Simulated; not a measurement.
# CoIr: the effect of functional

CoIr:

```
CELL_PARAMETERS angstrom
2.65669 0.00000 0.00000
-1.32834 2.30076 0.00000
0.00000 0.00000 4.07499
ATOMIC_POSITIONS crystal
Ir 0.66667 0.33333 0.50000
Co 0.00000 0.00000 0.00000
```

The cell comes from a database or a generator and needn't be the stable form of this composition.

The cell isn't the ideal one: volume scaled by 0.98.

Alike in all runs:

- Program: an electronic-structure code
- Task: single point
- Potentials or basis: built-in PAW
- k mesh: 11 × 11 × 7
- Occupations: fermi-dirac, width 0.05 eV
- Spin: collinear spin, ferromagnetic start
- Starting moments: [0.6, 2.0] μB

Problem. One run gave: pressure 10.2 GPa; moment 2.49 μB. Which functional did it use?
A. r2SCAN
B. LDA
C. PBEsol

Solution. A.

```tsv
functional	cutoff	pressure (GPa)	moment (μB)
LDA	420 eV (not typed: the program's choice for these potentials)	-8.6	1.37
PBEsol	420 eV (not typed: the program's choice for these potentials)	-0.4	1.61
r2SCAN	500 eV (not typed: the program's choice for these potentials)	10.2	2.49
```

Caveats: the PAW data sets come from PBE, with cores solved anew for the run's functional, which leaves a small shift of forces and pressure; the magnetic or orbital state may not be the lowest (some runs).

Runs at the PBE level aren't shown here.

Wall times with 2 atoms in the input: PBEsol single point, 9.8 s; LDA single point, 10 s; r2SCAN single point, 25 s. They ran on one thread of Intel Xeon at 2.3 GHz. Launch command: `dft run input.yaml --threads 1 --pin off --max-ram 3584MiB --backend cpu --events-out ev --progress --plain --runs-dir out`. This isn't a like-for-like benchmark. The hosts were shared with other jobs. The program was a development build.
